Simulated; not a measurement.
Working through a single point from a YAML input of SnI₃, space group Pm-3m

Computed with the program's Python interface.

The script reads `sni3.yaml`:
```yaml
crystal:
  lattice:
    - [6.015188, 0.0, 0.0]
    - [0.0, 6.015188, 0.0]
    - [0.0, 0.0, 6.015188]
  atoms:
    - { symbol: Sn, position: [0.0, 0.0, 0.0] }
    - { symbol: I, position: [0.5, 0.0, 0.0] }
    - { symbol: I, position: [0.0, 0.0, 0.5] }
    - { symbol: I, position: [0.0, 0.5, 0.0] }
kpoints:
  mp_grid: { grid: [4, 4, 4] }
hamiltonian:
  xc: pbe
scf:
  occupations: { method: fermi_dirac, width: 0.05 }
basis:
  ecutwfc: "470 eV"
output:
  stress: true
  eigenvalues: true
```

Notebook, run cell by cell (the value of a cell's last expression is shown):

**Cell 1**
```python
from collections import Counter
import warnings

import dft
import numpy as np

warnings.simplefilter("ignore", dft.DeckWarning)
```

**Cell 2**
```python
planned = dft.Session.from_deck("sni3.yaml").plan(threads=1, pin="off")
outcome = planned.execute()
data = outcome.report
```

**Cell 3**
```python
data["n_iterations"], data["closed_by"]
```
Output:
```text
(7, 'deck_thresholds')
```

**Cell 4**
```python
for key in ("converged", "n_iterations", "n_electrons", "n_kpoints", "n_pw", "n_symmetry_ops", "free_energy_ev", "fermi_energy_ev"):
    print(f"{key:18s} {data[key]}")
```
Output:
```text
converged          True
n_iterations       7
n_electrons        65.0
n_kpoints          10
n_pw               5041
n_symmetry_ops     48
free_energy_ev     -28563.953917166677
fermi_energy_ev    2.0476344797019275
```

**Cell 5**
```python
# the stress is positive in compression
print("pressure by term (GPa)")
for term, tensor in data["stress_terms_gpa"].items():
    if np.any(tensor):
        print(f"  {term:28s} {np.trace(np.array(tensor)) / 3:12.3f}")
print(f"  {'total':28s} {np.trace(np.array(data['stress_gpa'])) / 3:12.3f}")
```
Output:
```text
pressure by term (GPa)
  kinetic                           367.859
  hartree                          1179.102
  ewald                           -1222.740
  local_pseudopotential             255.293
  nonlocal_pseudopotential         -170.003
  augmentation                     -300.366
  nlcc                             -313.924
  xc                                204.807
  augmentation_tail                  -0.000
  scf_correction                     -0.000
  pulay_correction                    0.008
  total                               0.036
```

**Cell 6**
```python
told = Counter((n["data"]["severity"], n["data"]["kind"]) for n in outcome.notices if n["event"] == "notice")
for (severity, kind), count in sorted(told.items()):
    print(f"{severity:8s} {kind} x{count}")
```
Output:
```text
audit    band_cg_iterations x1
audit    preconditioner_resolved x1
```

Total energies depend on the potentials; only differences at equal settings carry meaning. A total without «per atom» is that of the cell as typed. The cell holds an odd number of electrons and is run without spin, so a magnetic state may lie lower. The mesh is modest for a metal, so energies can be off by several to tens of meV an atom and pressures by half a GPa or more; differences at equal mesh fare better. Only differences from the Fermi energy are physical; the zero of the scale is a convention. Pressure is positive in compression. The structure comes from a database of computed cells and needn't be a stable or known phase. Hardware and time: 7.2 s on 1 thread of Arm Neoverse V1, on a shared host, peak memory 0.51 GiB.

(Lines on the test bed's own set-up are left out of the output.)
